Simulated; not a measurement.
# BaBrCl: one candidate structure, part 2 of 3

Where does BaBrCl go from the start given, structure listed in a database for this formula (Pnma, No. 62)?

DFT PBE, scalar-relativistic, plane waves, PAW. Earlier steps stand in the parts before.

### 3 The relaxation

input.yaml

```yaml
crystal:
  lattice:
    - [8.148126, 0.0, 0.0]
    - [0.0, 5.062409, 0.0]
    - [0.0, 0.0, 10.286327]
  atoms:
    - { symbol: Ba, position: [0.72826, 0.25, 0.406743] }
    - { symbol: Ba, position: [0.27174, 0.75, 0.593257] }
    - { symbol: Ba, position: [0.22826, 0.25, 0.093257] }
    - { symbol: Ba, position: [0.77174, 0.75, 0.906743] }
    - { symbol: Br, position: [0.861521, 0.75, 0.591993] }
    - { symbol: Br, position: [0.138479, 0.25, 0.408007] }
    - { symbol: Br, position: [0.361521, 0.75, 0.908007] }
    - { symbol: Br, position: [0.638479, 0.25, 0.091993] }
    - { symbol: Cl, position: [0.496914, 0.25, 0.647543] }
    - { symbol: Cl, position: [0.503086, 0.75, 0.352457] }
    - { symbol: Cl, position: [0.996914, 0.25, 0.852457] }
    - { symbol: Cl, position: [0.003086, 0.75, 0.147543] }
basis:
  ecutwfc: 420
kpoints:
  mp_grid: { grid: [4, 6, 4] }
hamiltonian:
  xc: pbe
scf:
  occupations: { method: gaussian, width: 0.02 }
output:
  forces: true
  stress: true
  eigenvalues: true
relax:
  adjacent_minimum: "off"
  f_tol: 0.01
  max_steps: 80
  cell: { stress_tol: 0.05 }
```

Run with:

```console
dft run input.yaml --threads 1 --pin off --max-ram 2560MiB --backend cpu --events-out ev --progress --plain --runs-dir out
```

Output:

```text
Warning: RAYON_NUM_THREADS=1 ignored (pool sized by the plan → 1); use --threads N
Engine: dft, aarch64-unknown-linux-gnu
Pseudopotentials: kind: paw
Pseudopotential: Ba, paw, valence charge 10, recommended cutoff 420 eV (normal), Ba.paw
Pseudopotential: Br, paw, valence charge 7, recommended cutoff 420 eV (normal), Br.paw
Pseudopotential: Cl, paw, valence charge 7, recommended cutoff 420 eV (normal), Cl.paw
Functional definition: PBE
  parameter kappa = 0.804
  parameter beta = 0.06672455060314922
  exchange = pbe_x(kappa = kappa, mu = beta*pi^2/3)
  correlation = pbe_c(beta = beta)
Crystal: 12 atoms, lattice volume = 424.302 Å³
Basis set: ecut = 420 eV, 8305 PW (Γ), exchange–correlation on 120×72×144 points (8 copies of the dense FFT grid, shifted against one another)
Bands: 60, of which v1, the nominal top of the filled ones, is band 48 counted from 1 (47 counted from 0)
Symmetry: 8 space group operations
Space group: Pnma (ITA 62), of the structure as read, at distance tolerance 7.5e-5 Å
k-points: 36 of 96
Non-local potential: Ba, projectors of the file, l = 0: 3, l = 1: 2, l = 2: 2, l = 3: 2
Non-local potential: Br, projectors of the file, l = 0: 2, l = 1: 2, l = 2: 2
Non-local potential: Cl, projectors of the file, l = 0: 2, l = 1: 2, l = 2: 2
PAW form: soft (Blöchl's): semilocal exchange-correlation on the pseudo side does not see the compensation charge
PAW one-centre angular grid: Ba, 194 points (default); XC on 64 Gauss nodes
PAW one-centre angular grid: Br, 110 points (default); XC on 64 Gauss nodes
PAW one-centre angular grid: Cl, 110 points (default); XC on 64 Gauss nodes
Initial density: superposition of atomic densities (neutral atoms: chi_scale 0, normalization atom), corrected by the library's trained network
Initial wavefunctions: pseudopotential atomic-orbital guess
Functional: x = pbe(κ = 0.804, μ = 0.2195149727645171), c = pbe(β = 0.06672455060314922)
SCF iter   1: F=—  HF=-39277.534457 eV  |F-HF|=—  |Δ(HF+E_count)|=         —  Δρ=6.65e-4  dr2=1.35e-3  ethr=1.77e-3  ⟨swp⟩=14.6  Hψ=13146  notcnv=0  defer=1
preconditioner: auto → Resta (q_TF=auto, 2.130 Å⁻¹)  ε∞=3.1  [insulator: Δε(μ)=4.935 eV  Ē_g=11.688 eV  σ=0.020 eV  W_gap=1.00  n_scr=72 (ndim 8)  ℏωp=16.9 eV  f_vac=0.034  D(μ)=0.00/eV (n_scr^D=0)  ε∞_Penn≈3.1]
SCF iter   2: F=—  HF=-39277.538289 eV  |F-HF|=—  |Δ(HF+E_count)|=   3.83e-3  Δρ=3.91e-4  dr2=4.27e-4  ethr=1.40e-6  ⟨swp⟩=3.0  Hψ=5445  notcnv=0  defer=196
SCF iter   3: F=—  HF=-39277.538947 eV  |F-HF|=—  |Δ(HF+E_count)|=   6.59e-4  Δρ=1.66e-4  dr2=7.44e-5  ethr=4.45e-7  ⟨swp⟩=2.0  Hψ=2857  notcnv=0  defer=196
SCF iter   4: F=—  HF=-39277.539223 eV  |F-HF|=—  |Δ(HF+E_count)|=   2.76e-4  Δρ=2.38e-5  dr2=3.15e-6  ethr=7.75e-8  ⟨swp⟩=2.0  Hψ=3506  notcnv=0  defer=196
SCF iter   5: F=—  HF=-39277.539226 eV  |F-HF|=—  |Δ(HF+E_count)|=   2.61e-6  Δρ=9.34e-6  dr2=5.50e-7  ethr=3.28e-9  ⟨swp⟩=2.6  Hψ=3505  notcnv=0  defer=196
SCF iter   6: F=-39277.539226 eV  HF=-39277.539226 eV  |F-HF|=3.25e-9  |Δ(HF+E_count)|=   1.95e-7  Δρ=2.15e-6  dr2=3.65e-8  ethr=1.04e-10  ⟨swp⟩=13.6  Hψ=11787  notcnv=0
SCF 1 converged in 6 iterations: F = -39277.539226 eV  dr2 = 3.65e-8
relax step   1: F+E_penalty+E_count = -39277.53922614 eV  Δ(F+E_penalty+E_count) = +0.000e0 eV  max|allowed force component| = 5.520e-2 eV/Å  Δτ_max = 0.0000 Å  P = -0.364 GPa  Ω = 424.302 Å³  (6 SCF iters, dr2 threshold 1.00e-7 eV, accepted)
Crystal: 12 atoms, lattice volume = 420.663 Å³
Basis set: ecut = 420 eV, 8201 PW (Γ), exchange–correlation on 120×72×144 points (8 copies of the dense FFT grid, shifted against one another)
Initial density: handed on by an earlier stage of this run
Initial wavefunctions: those handed on with the density
iter 1 solved again at ethr=6.27e-6 eV; its pass at ethr=3.10e-3 eV (dr2=6.02e-3 eV) is discarded
SCF iter   1: F=—  HF=-39277.551911 eV  |F-HF|=—  |Δ(HF+E_count)|=         —  Δρ=9.22e-4  dr2=7.48e-3  ethr=6.27e-6  ⟨swp⟩=3.1  Hψ=12417  notcnv=0
preconditioner: auto → Resta (q_TF=auto, 2.133 Å⁻¹)  ε∞=3.1  [insulator: Δε(μ)=4.969 eV  Ē_g=11.707 eV  σ=0.020 eV  W_gap=1.00  n_scr=72 (ndim 8)  ℏωp=17.0 eV  f_vac=0.031  D(μ)=0.00/eV (n_scr^D=0)  ε∞_Penn≈3.1]
SCF iter   2: F=—  HF=-39277.550002 eV  |F-HF|=—  |Δ(HF+E_count)|=   1.91e-3  Δρ=4.28e-4  dr2=1.37e-3  ethr=6.27e-6  ⟨swp⟩=2.5  Hψ=3486  notcnv=0
SCF iter   3: F=—  HF=-39277.549698 eV  |F-HF|=—  |Δ(HF+E_count)|=   3.04e-4  Δρ=1.08e-4  dr2=7.62e-5  ethr=1.43e-6  ⟨swp⟩=2.0  Hψ=3559  notcnv=0
SCF iter   4: F=—  HF=-39277.549783 eV  |F-HF|=—  |Δ(HF+E_count)|=   8.41e-5  Δρ=2.41e-5  dr2=3.76e-6  ethr=7.94e-8  ⟨swp⟩=2.6  Hψ=3939  notcnv=0
SCF iter   5: F=-39277.549785 eV  HF=-39277.549785 eV  |F-HF|=3.74e-7  |Δ(HF+E_count)|=   2.41e-6  Δρ=6.91e-6  dr2=2.78e-7  ethr=3.82e-10  ⟨swp⟩=10.1  Hψ=11056  notcnv=0
SCF 2 converged in 5 iterations: F = -39277.549785 eV  dr2 = 2.78e-7
relax step   2: F+E_penalty+E_count = -39277.54978539 eV  Δ(F+E_penalty+E_count) = -1.056e-2 eV  max|allowed force component| = 2.062e-2 eV/Å  Δτ_max = 0.0218 Å  P = -0.031 GPa  Ω = 420.663 Å³  energy of the carried Pulay correction = +9.440e-5 eV  (5 SCF iters, dr2 threshold 3.67e-7 eV, accepted)
Crystal: 12 atoms, lattice volume = 420.670 Å³
Basis set: ecut = 420 eV, 8209 PW (Γ), exchange–correlation on 120×72×144 points (8 copies of the dense FFT grid, shifted against one another)
iter 1 solved again at ethr=2.72e-6 eV; its pass at ethr=3.10e-3 eV (dr2=2.62e-3 eV) is discarded
SCF iter   1: F=—  HF=-39277.552876 eV  |F-HF|=—  |Δ(HF+E_count)|=         —  Δρ=6.88e-4  dr2=3.50e-3  ethr=2.72e-6  ⟨swp⟩=3.8  Hψ=11900  notcnv=0
preconditioner: auto → Resta (q_TF=auto, 2.133 Å⁻¹)  ε∞=3.1  [insulator: Δε(μ)=4.989 eV  Ē_g=11.721 eV  σ=0.020 eV  W_gap=1.00  n_scr=72 (ndim 8)  ℏωp=17.0 eV  f_vac=0.036  D(μ)=0.00/eV (n_scr^D=0)  ε∞_Penn≈3.1]
SCF iter   2: F=—  HF=-39277.552069 eV  |F-HF|=—  |Δ(HF+E_count)|=   8.06e-4  Δρ=3.17e-4  dr2=5.81e-4  ethr=2.72e-6  ⟨swp⟩=2.8  Hψ=3726  notcnv=0
SCF iter   3: F=—  HF=-39277.551984 eV  |F-HF|=—  |Δ(HF+E_count)|=   8.50e-5  Δρ=7.25e-5  dr2=2.23e-5  ethr=6.06e-7  ⟨swp⟩=2.0  Hψ=3432  notcnv=0
SCF iter   4: F=—  HF=-39277.552040 eV  |F-HF|=—  |Δ(HF+E_count)|=   5.54e-5  Δρ=1.07e-5  dr2=6.68e-7  ethr=2.33e-8  ⟨swp⟩=2.8  Hψ=4210  notcnv=0
SCF iter   5: F=—  HF=-39277.552040 eV  |F-HF|=—  |Δ(HF+E_count)|=   5.95e-7  Δρ=3.18e-6  dr2=6.45e-8  ethr=6.95e-10  ⟨swp⟩=2.1  Hψ=3327  notcnv=0
SCF iter   6: F=-39277.552040 eV  HF=-39277.552040 eV  |F-HF|=5.64e-9  |Δ(HF+E_count)|=   6.88e-8  Δρ=8.30e-7  dr2=4.56e-9  ethr=2.77e-11  ⟨swp⟩=8.8  Hψ=9993  notcnv=0
SCF 3 converged in 6 iterations: F = -39277.552040 eV  dr2 = 4.56e-9
relax step   3: F+E_penalty+E_count = -39277.55204032 eV  Δ(F+E_penalty+E_count) = -2.255e-3 eV  max|allowed force component| = 1.109e-2 eV/Å  Δτ_max = 0.0175 Å  P = +0.059 GPa  Ω = 420.670 Å³  energy of the carried Pulay correction = +9.421e-5 eV  (6 SCF iters, dr2 threshold 2.66e-8 eV, accepted)
Crystal: 12 atoms, lattice volume = 423.202 Å³
Basis set: ecut = 420 eV, 8273 PW (Γ), exchange–correlation on 120×72×144 points (8 copies of the dense FFT grid, shifted against one another)
iter 1 solved again at ethr=4.92e-6 eV; its pass at ethr=3.10e-3 eV (dr2=4.73e-3 eV) is discarded
SCF iter   1: F=—  HF=-39277.554450 eV  |F-HF|=—  |Δ(HF+E_count)|=         —  Δρ=9.50e-4  dr2=6.06e-3  ethr=4.92e-6  ⟨swp⟩=3.6  Hψ=12905  notcnv=0
preconditioner: auto → Resta (q_TF=auto, 2.131 Å⁻¹)  ε∞=3.1  [insulator: Δε(μ)=4.983 eV  Ē_g=11.718 eV  σ=0.020 eV  W_gap=1.00  n_scr=72 (ndim 8)  ℏωp=16.9 eV  f_vac=0.041  D(μ)=0.00/eV (n_scr^D=0)  ε∞_Penn≈3.1]
SCF iter   2: F=—  HF=-39277.553004 eV  |F-HF|=—  |Δ(HF+E_count)|=   1.45e-3  Δρ=4.26e-4  dr2=9.91e-4  ethr=4.92e-6  ⟨swp⟩=2.6  Hψ=3539  notcnv=0
SCF iter   3: F=—  HF=-39277.552884 eV  |F-HF|=—  |Δ(HF+E_count)|=   1.20e-4  Δρ=9.79e-5  dr2=3.90e-5  ethr=1.03e-6  ⟨swp⟩=2.0  Hψ=3439  notcnv=0
SCF iter   4: F=—  HF=-39277.552865 eV  |F-HF|=—  |Δ(HF+E_count)|=   1.94e-5  Δρ=1.47e-5  dr2=1.17e-6  ethr=4.06e-8  ⟨swp⟩=2.5  Hψ=3898  notcnv=0
SCF iter   5: F=—  HF=-39277.552951 eV  |F-HF|=—  |Δ(HF+E_count)|=   8.65e-5  Δρ=4.71e-6  dr2=1.25e-7  ethr=1.22e-9  ⟨swp⟩=2.0  Hψ=3744  notcnv=0
SCF iter   6: F=-39277.552951 eV  HF=-39277.552951 eV  |F-HF|=9.59e-9  |Δ(HF+E_count)|=   8.18e-8  Δρ=9.98e-7  dr2=7.01e-9  ethr=1.46e-11  ⟨swp⟩=9.3  Hψ=10715  notcnv=0
SCF 4 converged in 6 iterations: F = -39277.552951 eV  dr2 = 7.01e-9
relax step   4: F+E_penalty+E_count = -39277.55295141 eV  Δ(F+E_penalty+E_count) = -9.111e-4 eV  max|allowed force component| = 1.750e-2 eV/Å  Δτ_max = 0.0228 Å  P = -0.022 GPa  Ω = 423.202 Å³  energy of the carried Pulay correction = +2.845e-5 eV  (6 SCF iters, dr2 threshold 1.40e-8 eV, accepted)
Crystal: 12 atoms, lattice volume = 423.691 Å³
Basis set: ecut = 420 eV, 8265 PW (Γ), exchange–correlation on 120×72×144 points (8 copies of the dense FFT grid, shifted against one another)
iter 1 solved again at ethr=3.78e-7 eV; its pass at ethr=3.10e-3 eV (dr2=3.63e-4 eV) is discarded
SCF iter   1: F=—  HF=-39277.553724 eV  |F-HF|=—  |Δ(HF+E_count)|=         —  Δρ=2.73e-4  dr2=4.34e-4  ethr=3.78e-7  ⟨swp⟩=3.1  Hψ=12072  notcnv=0
preconditioner: auto → Resta (q_TF=auto, 2.130 Å⁻¹)  ε∞=3.1  [insulator: Δε(μ)=4.975 eV  Ē_g=11.715 eV  σ=0.020 eV  W_gap=1.00  n_scr=72 (ndim 8)  ℏωp=16.9 eV  f_vac=0.041  D(μ)=0.00/eV (n_scr^D=0)  ε∞_Penn≈3.1]
SCF iter   2: F=—  HF=-39277.553659 eV  |F-HF|=—  |Δ(HF+E_count)|=   6.47e-5  Δρ=1.40e-4  dr2=9.24e-5  ethr=3.78e-7  ⟨swp⟩=3.0  Hψ=3544  notcnv=0
SCF iter   3: F=—  HF=-39277.553614 eV  |F-HF|=—  |Δ(HF+E_count)|=   4.48e-5  Δρ=2.70e-5  dr2=3.68e-6  ethr=9.62e-8  ⟨swp⟩=2.7  Hψ=3491  notcnv=0
SCF iter   4: F=—  HF=-39277.553702 eV  |F-HF|=—  |Δ(HF+E_count)|=   8.79e-5  Δρ=4.54e-6  dr2=1.26e-7  ethr=3.84e-9  ⟨swp⟩=2.7  Hψ=4059  notcnv=0
SCF iter   5: F=-39277.553703 eV  HF=-39277.553703 eV  |F-HF|=1.22e-8  |Δ(HF+E_count)|=   1.21e-7  Δρ=1.30e-6  dr2=1.04e-8  ethr=1.99e-11  ⟨swp⟩=8.5  Hψ=10469  notcnv=0
SCF 5 converged in 5 iterations: F = -39277.553703 eV  dr2 = 1.04e-8
relax step   5: F+E_penalty+E_count = -39277.55370254 eV  Δ(F+E_penalty+E_count) = -7.511e-4 eV  max|allowed force component| = 3.818e-3 eV/Å  Δτ_max = 0.0086 Å  P = +0.002 GPa  Ω = 423.691 Å³  energy of the carried Pulay correction = +1.580e-5 eV  (5 SCF iters, dr2 threshold 1.91e-8 eV, accepted)
Initial wavefunctions: pseudopotential atomic-orbital guess (no wavefunctions were taken with the density)
iter 1 solved again at ethr=3.82e-7 eV; its pass at ethr=3.10e-3 eV (dr2=3.67e-4 eV) is discarded
SCF iter   1: F=—  HF=-39277.553640 eV  |F-HF|=—  |Δ(HF+E_count)|=         —  Δρ=3.13e-6  dr2=2.25e-8  ethr=3.82e-7  ⟨swp⟩=4.6  Hψ=19736  notcnv=0
eigensolver tolerance schedule: the retry pair's looser diagonalisation over-reported the residual by 16317.71 of it (diagonalisation noise at an unbounded share of the residual, at the tolerance the schedule requests for it); recorded, not acted on — ethr = c·dr2/N_el stays at c = 1.0e-1
preconditioner: auto → Resta (q_TF=auto, 2.130 Å⁻¹)  ε∞=3.1  [insulator: Δε(μ)=4.973 eV  Ē_g=11.715 eV  σ=0.020 eV  W_gap=1.00  n_scr=72 (ndim 8)  ℏωp=16.9 eV  f_vac=0.041  D(μ)=0.00/eV (n_scr^D=0)  ε∞_Penn≈3.1]
SCF iter   2: F=—  HF=-39277.553685 eV  |F-HF|=—  |Δ(HF+E_count)|=   4.50e-5  Δρ=1.64e-6  dr2=6.45e-9  ethr=2.34e-11  ⟨swp⟩=3.5  Hψ=6130  notcnv=0
SCF iter   3: F=—  HF=-39277.553685 eV  |F-HF|=—  |Δ(HF+E_count)|=   1.51e-7  Δρ=9.00e-7  dr2=2.19e-9  ethr=6.72e-12  ⟨swp⟩=2.1  Hψ=2841  notcnv=0
SCF iter   4: F=—  HF=-39277.553685 eV  |F-HF|=—  |Δ(HF+E_count)|=   6.22e-8  Δρ=2.83e-7  dr2=3.27e-10  ethr=2.28e-12  ⟨swp⟩=2.0  Hψ=3744  notcnv=0
SCF iter   5: F=-39277.553685 eV  HF=-39277.553685 eV  |F-HF|=4.37e-11  |Δ(HF+E_count)|=   2.12e-9  Δρ=7.79e-8  dr2=2.52e-11  ethr=1.00e-12  ⟨swp⟩=7.1  Hψ=8787  notcnv=0
SCF 6 converged in 5 iterations: F = -39277.553685 eV  dr2 = 2.52e-11
relax step   6: F+E_penalty+E_count = -39277.55368483 eV  Δ(F+E_penalty+E_count) = +1.772e-5 eV  max|allowed force component| = 3.819e-3 eV/Å  Δτ_max = 0.0000 Å  P = +0.002 GPa  Ω = 423.691 Å³  stress off target by 8.73e-3 GPa  SCF on the basis re-selected at this cell (its energy is not comparable with the rows above)  (5 SCF iters)
basis re-selected at this cell: Δ(F+E_penalty+E_count) = +1.772e-5 eV, ΔP = +0.000 GPa vs the last step (what re-selecting the basis moved, of the pressure what is left beyond the Pulay correction that the steps carried, after the strain that the cell walked since its last selection, with what the two solves' SCF thresholds leave and, on support functions, any second-order correction that the steps lacked; it is no measure of the basis error at this ecutwfc). This SCF's stress stands 8.73e-3 GPa from its target on what of the cell is left free (relax.cell.stress_tol is 5.00e-2 GPa) and its largest allowed force component is 3.82e-3 eV/Å (relax.f_tol is 1.00e-2 eV/Å): within both
SCF converged after 5 iterations
Free energy (F): -39277.553685 eV
Harris-Foulkes:  -39277.553685 eV  (|F-HF|=4.37e-11)
Internal energy: -39277.553685 eV  (E = F + TS)
E sigma→0 (E₀):  -39277.553685 eV
Fermi energy:    5.340522 eV
--- Per-component energies (eV) ---
  E_band       = -425.995733
  E_kinetic    = 1853.128803
  E_local      = -3249.223154  (includes V_loc(G=0)·N_el)
  E_nonlocal   = 621.796655
  E_hartree    = 987.861775
  E_xc         = -2163.878578
  E_vxc        = -1450.939133  (∫ρ·V_xc dr)
  E_paw        = -32526.417921  (= ΣΔE_a)
  E_vpaw       = -176.482938  (= ΣTr[D̂ρ^β])
  E_aug_tail   = 0.000351  (compensation charges beyond the density's cutoff)
  E_ewald      = -4800.821617
  E_smearing   = -0.000000  (= −TS)
  E_closure    = -0.000000  (closes the sum)
  Σ components = -39277.553685   (vs F -39277.553685, Δ=0.00e0)
--- Forces (eV/Å), atoms counted from 1 ---
  atom   1  Ba     0.00353919     0.00000000    -0.00080889
  atom   2  Ba    -0.00353919     0.00000000     0.00080889
  atom   3  Ba     0.00353919     0.00000000     0.00080889
  atom   4  Ba    -0.00353919     0.00000000    -0.00080889
  atom   5  Br     0.00381871     0.00000000    -0.00013114
  atom   6  Br    -0.00381871     0.00000000     0.00013114
  atom   7  Br     0.00381871     0.00000000     0.00013114
  atom   8  Br    -0.00381871     0.00000000    -0.00013114
  atom   9  Cl    -0.00049682    -0.00000000    -0.00277757
  atom  10  Cl     0.00049682    -0.00000000     0.00277757
  atom  11  Cl    -0.00049682    -0.00000000     0.00277757
  atom  12  Cl     0.00049682     0.00000000    -0.00277757
  max |Σ_I F_I| component: 8.67e-19 eV/Å
--- Stress (GPa, compression-positive) ---
       -0.007389       0.000000       0.000000
        0.000000       0.003942       0.000000
        0.000000       0.000000       0.008734
  P = ⅓ Tr σ = 0.0018 GPa (0.018 kbar)
--- Band table (eV; the first three rows and the last of 36) ---
  k-point 0: bands = ["-22.5797", "-22.5757", "-22.5679", "-22.5675", "-10.0534", "-10.0133", "-9.9636", "-9.8812", "-9.8262", "-9.7451", "-9.5665", "-9.5439", "-7.8119", "-7.8007", "-7.7823", "-7.7451", "-7.7428", "-7.7398", "-7.7309", "-7.6480", "-7.6411", "-7.4627", "-7.4461", "-7.3493", "1.1298", "1.2946", "1.3357", "1.4489", "1.4665", "1.5394", "1.6052", "1.6055", "1.6381", "1.7232", "1.9250", "1.9282", "1.9653", "1.9734", "2.0765", "2.1196", "2.2034", "2.5381", "2.5957", "2.5996", "2.7124", "2.7306", "2.8302", "2.8470", "7.8272", "7.9464", "8.1591", "8.3482", "8.6012", "8.7872", "8.9398", "9.1289", "9.2470", "9.3326", "9.3637", "9.5394"]
  k-point 1: bands = ["-22.5792", "-22.5764", "-22.5678", "-22.5675", "-10.0412", "-10.0151", "-9.9748", "-9.8858", "-9.8282", "-9.7031", "-9.5783", "-9.5750", "-7.7982", "-7.7852", "-7.7797", "-7.7423", "-7.7401", "-7.7348", "-7.7300", "-7.6507", "-7.6351", "-7.4871", "-7.4456", "-7.3647", "1.1054", "1.1786", "1.3784", "1.4502", "1.4980", "1.5479", "1.5958", "1.6199", "1.7442", "1.8215", "1.8225", "1.8733", "1.9815", "2.0108", "2.1022", "2.1669", "2.2165", "2.5233", "2.5658", "2.6260", "2.6277", "2.7435", "2.7958", "2.8106", "8.0488", "8.0574", "8.2273", "8.3363", "8.6480", "8.7408", "8.8660", "8.8766", "8.9789", "9.2900", "9.4644", "9.5017"]
  k-point 2: bands = ["-22.5778", "-22.5778", "-22.5676", "-22.5676", "-10.0216", "-10.0216", "-9.9549", "-9.9549", "-9.7313", "-9.7313", "-9.5970", "-9.5970", "-7.7918", "-7.7918", "-7.7475", "-7.7475", "-7.7410", "-7.7410", "-7.6813", "-7.6813", "-7.5769", "-7.5769", "-7.4045", "-7.4045", "1.1003", "1.1003", "1.4068", "1.4068", "1.5610", "1.5610", "1.6691", "1.6691", "1.6841", "1.6841", "1.9042", "1.9042", "2.0417", "2.0417", "2.1559", "2.1559", "2.3422", "2.3422", "2.5390", "2.5390", "2.7179", "2.7179", "2.7686", "2.7686", "8.2624", "8.2624", "8.4441", "8.4441", "8.5983", "8.5983", "8.7552", "8.7552", "8.8366", "8.8366", "9.4861", "9.4861"]
  k-point 35: bands = ["-22.5682", "-22.5682", "-22.5682", "-22.5682", "-10.0589", "-10.0589", "-10.0589", "-10.0589", "-9.6649", "-9.6649", "-9.6649", "-9.6649", "-7.7964", "-7.7964", "-7.7964", "-7.7964", "-7.7498", "-7.7498", "-7.7498", "-7.7498", "-7.3955", "-7.3955", "-7.3955", "-7.3955", "1.1049", "1.1049", "1.1049", "1.1049", "1.5079", "1.5079", "1.5079", "1.5079", "1.8748", "1.8748", "1.8748", "1.8748", "2.3227", "2.3227", "2.3227", "2.3227", "2.4447", "2.4447", "2.4447", "2.4447", "2.7510", "2.7510", "2.7510", "2.7510", "8.5648", "8.5648", "8.5648", "8.5648", "9.0585", "9.0585", "9.0585", "9.0585", "9.6297", "9.6297", "9.6297", "9.6297"]
--- Relaxed structure (5 steps of the walk, 5 accepted, 1 SCFs on fresh bases) ---
  F+E_penalty+E_count = -39277.55368483 eV   max|allowed force component| = 3.819e-3 eV/Å   (the final SCF, on the basis selected at the relaxed cell)
  cell:  # Å, volume = 423.6909 Å³
    - [8.128042313317959, 0.0, 0.0]
    - [0.0, 5.052841041851399, 0.0]
    - [0.0, 0.0, 10.316385646769644]
  atoms:
    - { symbol: Ba, position: [0.7286336324350912, 0.24999999999999997, 0.411852175594217] }
    - { symbol: Ba, position: [0.27136636756490856, 0.75, 0.588147824405783] }
    - { symbol: Ba, position: [0.22863363243509127, 0.24999999999999997, 0.08814782440578306] }
    - { symbol: Ba, position: [0.7713663675649085, 0.75, 0.9118521755942168] }
    - { symbol: Br, position: [0.8627052925339109, 0.75, 0.5973904684481182] }
    - { symbol: Br, position: [0.13729470746608882, 0.24999999999999997, 0.4026095315518818] }
    - { symbol: Br, position: [0.3627052925339111, 0.75, 0.9026095315518816] }
    - { symbol: Br, position: [0.6372947074660887, 0.24999999999999997, 0.09739046844811822] }
    - { symbol: Cl, position: [0.48992577740570514, 0.24999999999999997, 0.6437591371722449] }
    - { symbol: Cl, position: [0.5100742225942948, 0.75, 0.356240862827755] }
    - { symbol: Cl, position: [0.9899257774057049, 0.24999999999999997, 0.856240862827755] }
    - { symbol: Cl, position: [0.01007422259429485, 0.75, 0.14375913717224487] }
```

It took 6.7 min on 1 thread of Arm Neoverse V2, shared host; peak memory 0.97 GiB.

Step by step:

| step | E - E(step 1) (eV/cell) | largest force component (eV/Å) | pressure (GPa) | volume (Å³) |
| --- | --- | --- | --- | --- |
| 1 | 0.0000 | 0.0552 | -0.36 | 424.30 |
| 2 | -0.0106 | 0.0206 | -0.03 | 420.66 |
| 3 | -0.0128 | 0.0111 | 0.06 | 420.67 |
| 4 | -0.0137 | 0.0175 | -0.02 | 423.20 |
| 5 | -0.0145 | 0.0038 | 0.00 | 423.69 |
| 6 | -0.0145 | 0.0038 | 0.00 | 423.69 |

Step 1 is the start. Step 6 repeats the geometry before it on a plane-wave basis chosen anew for that cell, so its energy need not be comparable with the rows above.

|  | before | after | change |
| --- | --- | --- | --- |
| a (Å) | 8.148 | 8.128 | -0.2 % |
| b (Å) | 5.062 | 5.053 | -0.2 % |
| c (Å) | 10.286 | 10.316 | +0.3 % |
| volume (Å³/atom) | 35.36 | 35.31 | -0.1 % |
| shortest distance (Å) | 3.113 | 3.080 | -1.0 % |
| space group (0.01 Å) | Pnma | Pnma | same |

The run keeps the 8 symmetry operations of the start, so it could not have lowered the symmetry.

(Continued in part 3 of 3.)
